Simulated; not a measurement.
# Al2O3: a line through a two-coordinate scan

One line of a two-coordinate grid on Al2O3 (P-6m2, No. 187; 5 atoms in the cell): lattice constant c is varied, at lattice constant a (and b) = 2.906 Å.

Method: DFT LDA+D3(BJ), scalar-relativistic, plane waves, PAW.

39 further runs of the same task are left out: 39 set aside as unsound or not needed.

**1. The system as given**

It takes space group P-6m2 (No. 187, hexagonal). Conventional cell: a = 2.822 Å, b = 2.822 Å, c = 6.939 Å, α = 90.00°, β = 90.00°, γ = 120.00°. Al (site symmetry 3m) is surrounded by 6 O at 1.76 to 2.12 Å. O (site symmetry 3m) has 3 Al at 1.76 Å as nearest neighbours. Around O (site symmetry -6m2) lie 6 Al at 2.12 Å.

Coordinates:

```
Al O
1.0
     2.82168    0.00000    0.00000
    -1.41084    2.44364    0.00000
     0.00000    0.00000    6.93945
Al O
2 3
Direct
  0.00000 0.00000 0.19659
  0.00000 0.00000 0.80341
  0.33333 0.66667 0.29315
  0.66667 0.33333 0.00000
  0.33333 0.66667 0.70685
```

It goes back to an entry of the Materials Project, which need not be the stable form.

This cell was relaxed beforehand with the same method: volume 9.57 Å³/atom, gap on the mesh 4.80 eV.

**2. Plan of the line**

The energy is mapped over the lattice constants a and c of the conventional cell.

First coordinate, lattice constant a (and b): 9 values from 2.737 to 2.906 Å. Second coordinate, lattice constant c: 9 values from 6.315 to 7.564 Å.

Nothing else is relaxed (fractional coordinates fixed). Energies count from the relaxed crystal. Points are written as (first, second).

**3. Grid point (2.906 Å, 6.471 Å)**

input.yaml

```yaml
crystal:
  lattice:
    - [2.9063, 0.0, 0.0]
    - [-1.45315, 2.516929631, 0.0]
    - [0.0, 0.0, 6.471]
  atoms:
    - { symbol: Al, position: [0.0, 0.0, 0.1965910739] }
    - { symbol: Al, position: [0.0, 0.0, 0.8034089261] }
    - { symbol: O, position: [0.3333333333, 0.6666666667, 0.2931479054] }
    - { symbol: O, position: [0.6666666667, 0.3333333333, 0.0] }
    - { symbol: O, position: [0.3333333333, 0.6666666667, 0.7068520946] }
basis:
  ecutwfc: 520.0
kpoints:
  mp_grid: { grid: [9, 9, 4] }
hamiltonian:
  xc: lda
  dispersion: d3bj
scf:
  occupations: { method: gaussian, width: 0.05 }
output:
  forces: true
  stress: true
  eigenvalues: true
```

Command:

```console
dft run input.yaml --threads 1 --pin off --max-ram 2048MiB --backend cpu --events-out ev --progress --plain --runs-dir out
```

The log of the run:

```text
Warning: the engine holds no damping parameters fitted to this dispersion correction and functional, so the run takes those fitted to pbe (hamiltonian.dispersion, under Limitations)
Warning: RAYON_NUM_THREADS=1 ignored (pool sized by the plan → 1); use --threads N
Engine: dft, x86_64-unknown-linux-gnu
Pseudopotentials: kind: paw
Pseudopotential: Al, paw, valence charge 3, recommended cutoff 420 eV (normal), Al.paw
Pseudopotential: O, paw, valence charge 6, recommended cutoff 420 eV (normal), O.paw
Functional definition: SPW92
  exchange = slater_x
  correlation = pw_c
Crystal: 5 atoms, lattice volume = 47.335 Å³
Basis set: ecut = 520 eV, 1297 PW (Γ)
Bands: 17, of which v1, the nominal top of the filled ones, is band 12 counted from 1 (11 counted from 0)
Symmetry: 12 space group operations
Space group: P-6m2 (ITA 187), of the structure as read, at distance tolerance 3.6e-5 Å
k-points: 36 of 324 (time reversal used)
Non-local potential: Al, projectors of the file, l = 0: 2, l = 1: 2, l = 2: 1
Non-local potential: O, projectors of the file, l = 0: 2, l = 1: 2, l = 2: 1
PAW form: soft (Blöchl's): semilocal exchange-correlation on the pseudo side does not see the compensation charge
PAW frozen core: Al, regenerated for the run's functional, and the local potential with it (the file was generated under x = pbe(κ = 0.804, μ = 0.2195149727645171), c = pbe(β = 0.06672455060314922))
PAW frozen core: O, regenerated for the run's functional, and the local potential with it (the file was generated under x = pbe(κ = 0.804, μ = 0.2195149727645171), c = pbe(β = 0.06672455060314922))
PAW one-centre angular grid: Al, 110 points (default); XC on 64 Gauss nodes
PAW one-centre angular grid: O, 110 points (default); XC on 64 Gauss nodes
Initial density: superposition of atomic densities (neutral atoms: chi_scale 0, normalization atom), corrected by the library's trained network
Initial wavefunctions: pseudopotential atomic-orbital guess
Functional: x = slater, c = lda
SCF iter   1: F=—  HF=-2699.318448 eV  |F-HF|=—  |Δ(HF+E_count)|=         —  Δρ=1.44e-2  dr2=8.44e-2  ethr=1.77e-3  ⟨swp⟩=6.0  Hψ=3706  notcnv=0
preconditioner: auto → none  [insulator: Δε(μ)=3.549 eV  Ē_g=16.218 eV  σ=0.050 eV  W_gap=1.00  n_scr=4 (ndim 8)  ℏωp=26.4 eV  f_vac=0.036  D(μ)=0.00/eV (n_scr^D=0)  ε∞_Penn≈3.7]
SCF iter   2: F=—  HF=-2699.297566 eV  |F-HF|=—  |Δ(HF+E_count)|=   2.09e-2  Δρ=7.43e-3  dr2=1.43e-2  ethr=3.51e-4  ⟨swp⟩=2.5  Hψ=1416  notcnv=0  defer=36
SCF iter   3: F=—  HF=-2699.293140 eV  |F-HF|=—  |Δ(HF+E_count)|=   4.43e-3  Δρ=1.97e-3  dr2=8.29e-4  ethr=5.95e-5  ⟨swp⟩=2.0  Hψ=1088  notcnv=0
automatic band count: iteration 3 solves 16 bands in place of 17: the levels show a gap, and the empty bands left out lie too high to hold charge; the band table lists the bands solved (type scf.n_extra_bands for more)
SCF iter   4: F=—  HF=-2699.292968 eV  |F-HF|=—  |Δ(HF+E_count)|=   1.72e-4  Δρ=1.21e-3  dr2=5.40e-4  ethr=3.45e-6  ⟨swp⟩=2.1  Hψ=932  notcnv=0
SCF iter   5: F=—  HF=-2699.292836 eV  |F-HF|=—  |Δ(HF+E_count)|=   1.32e-4  Δρ=1.24e-4  dr2=3.79e-6  ethr=2.25e-6  ⟨swp⟩=2.2  Hψ=853  notcnv=0
SCF iter   6: F=—  HF=-2699.292832 eV  |F-HF|=—  |Δ(HF+E_count)|=   3.12e-6  Δρ=4.67e-5  dr2=5.47e-7  ethr=1.58e-8  ⟨swp⟩=2.1  Hψ=961  notcnv=0
SCF iter   7: F=-2699.292832 eV  HF=-2699.292832 eV  |F-HF|=9.97e-9  |Δ(HF+E_count)|=   5.17e-8  Δρ=9.50e-6  dr2=2.16e-8  ethr=4.17e-10  ⟨swp⟩=6.1  Hψ=2864  notcnv=0
SCF 1 converged in 7 iterations: F = -2699.292832 eV  dr2 = 2.16e-8
SCF converged after 7 iterations
Free energy (F): -2699.292832 eV
Harris-Foulkes:  -2699.292832 eV  (|F-HF|=9.97e-9)
Internal energy: -2699.292832 eV  (E = F + TS)
E sigma→0 (E₀):  -2699.292832 eV
Fermi energy:    8.418418 eV
--- Per-component energies (eV) ---
  E_band       = -8.847064
  E_kinetic    = 586.109905
  E_local      = -1191.021447  (includes V_loc(G=0)·N_el)
  E_nonlocal   = 170.769235
  E_hartree    = 445.514070
  E_xc         = -301.202140
  E_vxc        = -344.845259  (∫ρ·V_xc dr)
  E_paw        = -1330.262283  (= ΣΔE_a)
  E_vpaw       = -120.890556  (= ΣTr[D̂ρ^β])
  E_aug_tail   = 0.002347  (compensation charges beyond the density's cutoff)
  E_ewald      = -1078.540342
  E_disp       = -1.064375  (pairwise vdW)
  E_core_change = 0.402198  (= ΣΔE_core)
  E_smearing   = -0.000000  (= −TS)
  E_closure    = -0.000000  (closes the sum)
  Σ components = -2699.292832   (vs F -2699.292832, Δ=0.00e0)
--- Forces (eV/Å), atoms counted from 1 ---
  atom   1  Al     0.00000000    -0.00000000     1.54965636
  atom   2  Al    -0.00000000    -0.00000000    -1.54965636
  atom   3  O     -0.00000000     0.00000000     0.06171756
  atom   4  O      0.00000000    -0.00000000     0.00000000
  atom   5  O      0.00000000     0.00000000    -0.06171756
  max |Σ_I F_I| component: 3.33e-16 eV/Å
--- Stress (GPa, compression-positive) ---
      -14.975105       0.000000       0.000000
        0.000000     -14.975105       0.000000
        0.000000       0.000000      19.894952
  P = ⅓ Tr σ = -3.3518 GPa (-33.518 kbar)
--- Band table (eV; the first three rows and the last of 36) ---
  k-point 0: bands = ["-13.2839", "-11.3380", "-10.3087", "1.1822", "3.2442", "3.7412", "3.7412", "4.6161", "4.6161", "4.9005", "4.9005", "6.5357", "10.2283", "13.0348", "14.8815", "19.0024"]
  k-point 1: bands = ["-13.2596", "-11.4588", "-10.1951", "0.9068", "3.7558", "3.7558", "3.8287", "4.5575", "4.5575", "4.9446", "4.9446", "6.0414", "10.5369", "13.0502", "14.5460", "19.4421"]
  k-point 2: bands = ["-13.2337", "-11.5644", "-10.0981", "0.6936", "3.7714", "3.7714", "4.5080", "4.5080", "4.8212", "4.9787", "4.9787", "5.1014", "10.8455", "13.0599", "14.2228", "19.7181"]
  k-point 35: bands = ["-11.0762", "-10.2731", "-10.1780", "-0.5251", "0.3515", "1.0432", "1.6800", "2.3318", "3.2176", "4.3734", "4.5996", "6.6013", "14.6887", "15.7440", "17.1722", "17.6009"]
```

Run time: 3.8 s. Hardware: 1 thread of Intel Xeon Platinum 8259CL at 2.50GHz (Skylake/Cascade Lake), shared host; peak memory 0.38 GiB.

Energy on the map's scale: 68 meV/atom.

**4. The run at (2.906 Å, 6.627 Å)**

input.yaml, as its differences from that of step 3:

```diff
@@ -4,3 +4,3 @@
     - [-1.45315, 2.516929631, 0.0]
-    - [0.0, 0.0, 6.471]
+    - [0.0, 0.0, 6.6272]
   atoms:
```

Command:

```console
dft run input.yaml --threads 1 --pin off --max-ram 2048MiB --backend cpu --events-out ev --progress --plain --runs-dir out
```

The log of the run:

```text
Warning: the engine holds no damping parameters fitted to this dispersion correction and functional, so the run takes those fitted to pbe (hamiltonian.dispersion, under Limitations)
Warning: RAYON_NUM_THREADS=1 ignored (pool sized by the plan → 1); use --threads N
[... 7 set-up lines as earlier in the session ...]
Crystal: 5 atoms, lattice volume = 48.478 Å³
Basis set: ecut = 520 eV, 1345 PW (Γ)
Bands: 17, of which v1, the nominal top of the filled ones, is band 12 counted from 1 (11 counted from 0)
[... 2 set-up lines as earlier in the session ...]
k-points: 36 of 324 (time reversal used)
[... 10 set-up lines as earlier in the session ...]
SCF iter   1: F=—  HF=-2699.429508 eV  |F-HF|=—  |Δ(HF+E_count)|=         —  Δρ=1.41e-2  dr2=8.41e-2  ethr=1.77e-3  ⟨swp⟩=6.1  Hψ=3710  notcnv=0
preconditioner: auto → none  [insulator: Δε(μ)=3.666 eV  Ē_g=16.082 eV  σ=0.050 eV  W_gap=1.00  n_scr=4 (ndim 8)  ℏωp=26.1 eV  f_vac=0.046  D(μ)=0.00/eV (n_scr^D=0)  ε∞_Penn≈3.6]
SCF iter   2: F=—  HF=-2699.408917 eV  |F-HF|=—  |Δ(HF+E_count)|=   2.06e-2  Δρ=7.33e-3  dr2=1.42e-2  ethr=3.51e-4  ⟨swp⟩=2.6  Hψ=1411  notcnv=0  defer=36
SCF iter   3: F=—  HF=-2699.404471 eV  |F-HF|=—  |Δ(HF+E_count)|=   4.45e-3  Δρ=1.89e-3  dr2=7.69e-4  ethr=5.94e-5  ⟨swp⟩=2.0  Hψ=1079  notcnv=0
automatic band count: iteration 3 solves 16 bands in place of 17: the levels show a gap, and the empty bands left out lie too high to hold charge; the band table lists the bands solved (type scf.n_extra_bands for more)
SCF iter   4: F=—  HF=-2699.404309 eV  |F-HF|=—  |Δ(HF+E_count)|=   1.62e-4  Δρ=1.15e-3  dr2=5.09e-4  ethr=3.20e-6  ⟨swp⟩=2.1  Hψ=928  notcnv=0
SCF iter   5: F=—  HF=-2699.404184 eV  |F-HF|=—  |Δ(HF+E_count)|=   1.25e-4  Δρ=1.23e-4  dr2=4.06e-6  ethr=2.12e-6  ⟨swp⟩=2.3  Hψ=861  notcnv=0
SCF iter   6: F=—  HF=-2699.404183 eV  |F-HF|=—  |Δ(HF+E_count)|=   1.14e-6  Δρ=4.55e-5  dr2=5.02e-7  ethr=1.69e-8  ⟨swp⟩=2.1  Hψ=947  notcnv=0
SCF iter   7: F=-2699.404183 eV  HF=-2699.404183 eV  |F-HF|=7.77e-9  |Δ(HF+E_count)|=   3.50e-8  Δρ=9.11e-6  dr2=1.79e-8  ethr=4.17e-10  ⟨swp⟩=6.1  Hψ=2851  notcnv=0
SCF 1 converged in 7 iterations: F = -2699.404183 eV  dr2 = 1.79e-8
SCF converged after 7 iterations
Free energy (F): -2699.404183 eV
Harris-Foulkes:  -2699.404183 eV  (|F-HF|=7.77e-9)
Internal energy: -2699.404183 eV  (E = F + TS)
E sigma→0 (E₀):  -2699.404183 eV
Fermi energy:    8.057494 eV
--- Per-component energies (eV) ---
  E_band       = -15.271059
  E_kinetic    = 584.237762
  E_local      = -1209.873946  (includes V_loc(G=0)·N_el)
  E_nonlocal   = 170.408277
  E_hartree    = 452.343309
  E_xc         = -300.680755
  E_vxc        = -344.192865  (∫ρ·V_xc dr)
  E_paw        = -1329.929011  (= ΣΔE_a)
  E_vpaw       = -120.540110  (= ΣTr[D̂ρ^β])
  E_aug_tail   = 0.002355  (compensation charges beyond the density's cutoff)
  E_ewald      = -1065.275178
  E_disp       = -1.039193  (pairwise vdW)
  E_core_change = 0.402198  (= ΣΔE_core)
  E_smearing   = -0.000000  (= −TS)
  E_closure    = 0.000000  (closes the sum)
  Σ components = -2699.404183   (vs F -2699.404183, Δ=0.00e0)
--- Forces (eV/Å), atoms counted from 1 ---
  atom   1  Al    -0.00000000     0.00000000     1.18835930
  atom   2  Al    -0.00000000     0.00000000    -1.18835930
  atom   3  O      0.00000000    -0.00000000    -0.17159643
  atom   4  O     -0.00000000     0.00000000    -0.00000000
  atom   5  O      0.00000000    -0.00000000     0.17159643
  max |Σ_I F_I| component: 2.78e-16 eV/Å
--- Stress (GPa, compression-positive) ---
      -16.155441      -0.000000      -0.000000
       -0.000000     -16.155441       0.000000
       -0.000000       0.000000      11.484537
  P = ⅓ Tr σ = -6.9421 GPa (-69.421 kbar)
--- Band table (eV; the first three rows and the last of 36) ---
  k-point 0: bands = ["-13.4011", "-11.6583", "-10.6363", "0.8212", "2.9599", "3.6104", "3.6104", "4.3159", "4.3159", "4.6467", "4.6467", "6.1111", "9.9295", "12.7467", "14.3395", "18.4019"]
  k-point 1: bands = ["-13.3789", "-11.7588", "-10.5447", "0.5836", "3.4978", "3.6251", "3.6251", "4.2689", "4.2689", "4.6790", "4.6790", "5.6429", "10.2299", "12.7281", "14.0554", "18.7712"]
  k-point 2: bands = ["-13.3553", "-11.8488", "-10.4648", "0.3950", "3.6411", "3.6411", "4.2264", "4.2264", "4.3797", "4.7057", "4.7057", "4.8027", "10.5384", "12.6822", "13.7944", "19.0858"]
  k-point 35: bands = ["-11.2098", "-10.5701", "-10.4896", "-0.6118", "0.1542", "0.9047", "1.3993", "1.9752", "2.8577", "4.0946", "4.2494", "6.1654", "14.4775", "15.2913", "16.7479", "16.9628"]
```

It took 3.7 s on 1 thread of Intel Xeon Platinum 8259CL at 2.50GHz (Skylake/Cascade Lake), shared host; peak memory 0.39 GiB.

Energy on the map's scale: 46 meV/atom.

**5. Point (2.906 Å, 6.783 Å)**

input.yaml, as its differences from that of step 4:

```diff
@@ -4,3 +4,3 @@
     - [-1.45315, 2.516929631, 0.0]
-    - [0.0, 0.0, 6.6272]
+    - [0.0, 0.0, 6.7833]
   atoms:
@@ -24 +24,5 @@
   eigenvalues: true
+  write_density: true
+  write_potential: true
+  elf: true
+  volumetric_format: npy
```

Command:

```console
dft run input.yaml --threads 1 --pin off --max-ram 2048MiB --backend cpu --events-out ev --progress --plain --runs-dir out
```

The log of the run:

```text
[... 33 lines left out ...]
SCF 1 converged in 7 iterations: F = -2699.458604 eV  dr2 = 1.59e-8
SCF converged after 7 iterations
Free energy (F): -2699.458604 eV
Harris-Foulkes:  -2699.458604 eV  (|F-HF|=6.72e-9)
Internal energy: -2699.458604 eV  (E = F + TS)
E sigma→0 (E₀):  -2699.458604 eV
Fermi energy:    7.705578 eV
--- Per-component energies (eV) ---
  E_band       = -21.350341
  E_kinetic    = 582.457845
  E_local      = -1228.562703  (includes V_loc(G=0)·N_el)
  E_nonlocal   = 170.075103
  E_hartree    = 459.222328
  E_xc         = -300.182868
  E_vxc        = -343.569093  (∫ρ·V_xc dr)
  E_paw        = -1329.605956  (= ΣΔE_a)
  E_vpaw       = -120.199254  (= ΣTr[D̂ρ^β])
  E_aug_tail   = 0.002308  (compensation charges beyond the density's cutoff)
  E_ewald      = -1052.251780
  E_disp       = -1.015079  (pairwise vdW)
  E_core_change = 0.402198  (= ΣΔE_core)
  E_smearing   = -0.000000  (= −TS)
  E_closure    = -0.000000  (closes the sum)
  Σ components = -2699.458604   (vs F -2699.458604, Δ=0.00e0)
--- Forces (eV/Å), atoms counted from 1 ---
  atom   1  Al    -0.00000000     0.00000000     0.87125318
  atom   2  Al    -0.00000000     0.00000000    -0.87125318
  atom   3  O      0.00000000    -0.00000000    -0.41197290
  atom   4  O     -0.00000000    -0.00000000     0.00000000
  atom   5  O      0.00000000    -0.00000000     0.41197290
  max |Σ_I F_I| component: 2.96e-16 eV/Å
--- Stress (GPa, compression-positive) ---
      -17.068650      -0.000000       0.000000
       -0.000000     -17.068650       0.000000
        0.000000       0.000000       3.919528
  P = ⅓ Tr σ = -10.0726 GPa (-100.726 kbar)
--- Band table (eV; the first three rows and the last of 36) ---
  k-point 0: bands = ["-13.5101", "-11.9649", "-10.9443", "0.4843", "2.6782", "3.4778", "3.4778", "4.0288", "4.0288", "4.4198", "4.4198", "5.7052", "9.6297", "12.4761", "13.8203", "17.8299", "19.3162"]
  k-point 1: bands = ["-13.4895", "-12.0484", "-10.8708", "0.2786", "3.1725", "3.4929", "3.4929", "3.9912", "3.9912", "4.4424", "4.4424", "5.2630", "9.9237", "12.4161", "13.5938", "18.1306", "19.3423"]
  k-point 2: bands = ["-13.4676", "-12.1251", "-10.8054", "0.1117", "3.5096", "3.5096", "3.9527", "3.9547", "3.9547", "4.4622", "4.4622", "4.5142", "10.2332", "12.3077", "13.4014", "18.3728", "19.3743"]
  k-point 35: bands = ["-11.3265", "-10.8582", "-10.7900", "-0.6880", "-0.0326", "0.7863", "1.1267", "1.6366", "2.5237", "3.8217", "3.9208", "5.7508", "14.2690", "14.7754", "16.3392", "16.4286", "17.5238"]
```

Wall time 6.2 s (1 thread of Intel Xeon Platinum 8259CL at 2.50GHz (Skylake/Cascade Lake), shared host); peak memory 0.39 GiB.

Density in a lattice plane of the grid's cell (edges 2.91 and 6.78 Å, at 0.667 of the third edge), which holds O.

Values in e/Å³, 12 rows by 6 columns:
```
0.27 0.13 0.10 0.13 0.27 0.42
0.24 0.46 0.69 0.46 0.24 0.18
0.44 2.47 5.79 2.48 0.44 0.18
0.34 2.47 6.25 2.47 0.34 0.13
0.09 0.33 0.60 0.33 0.09 0.04
0.03 0.06 0.08 0.06 0.03 0.02
0.09 0.33 0.60 0.33 0.09 0.04
0.34 2.47 6.25 2.47 0.34 0.13
0.44 2.47 5.79 2.48 0.44 0.18
0.24 0.46 0.69 0.46 0.24 0.18
0.27 0.13 0.10 0.13 0.27 0.42
0.40 0.12 0.06 0.12 0.40 0.71
```
Columns run along the first of these edges and rows up along the second, over one cell in 6 and 12 even steps from the bottom left corner. Atoms in the plane (fractional): O at (0.33, 0.29), O at (0.33, 0.71).

ELF in the same plane.

Ten even steps from ' ' (0.01) to '@' (0.84):
```
++::        --**%%%%
--............==****
..--++****==::..::::
==##@@@@@@%%##--  ..
##@@@@**##@@@@++..::
%%@@%%--++@@@@**..::
**@@@@@@@@@@%%==  ::
==##@@@@@@@@**::  ..
..::==++==--::      
                    
..::==++==--::      
==##@@@@@@@@**::  ..
**@@@@@@@@@@%%==  ::
%%@@%%--++@@@@**..::
##@@@@**##@@@@++..::
==##@@@@@@%%##--  ..
..--++****==::..::::
--............==****
++::        --**%%%%
**::      ..==##@@%%
```
Columns run along the first of these edges and rows up along the second, over one cell in 10 and 20 even steps from the bottom left corner. Atoms in the plane (fractional): O at (0.33, 0.29), O at (0.33, 0.71).

Both are smooth fields of the valence electrons: close to the nuclei they are not physical.

The highest ELF values outside the cores: 0.87 on the O–Al line, 0.7 Å from O; 0.86 in the shell around O, 0.6 Å from O.

Energy on the map's scale: 35 meV/atom.

(Part 1 of 2 ends here.)
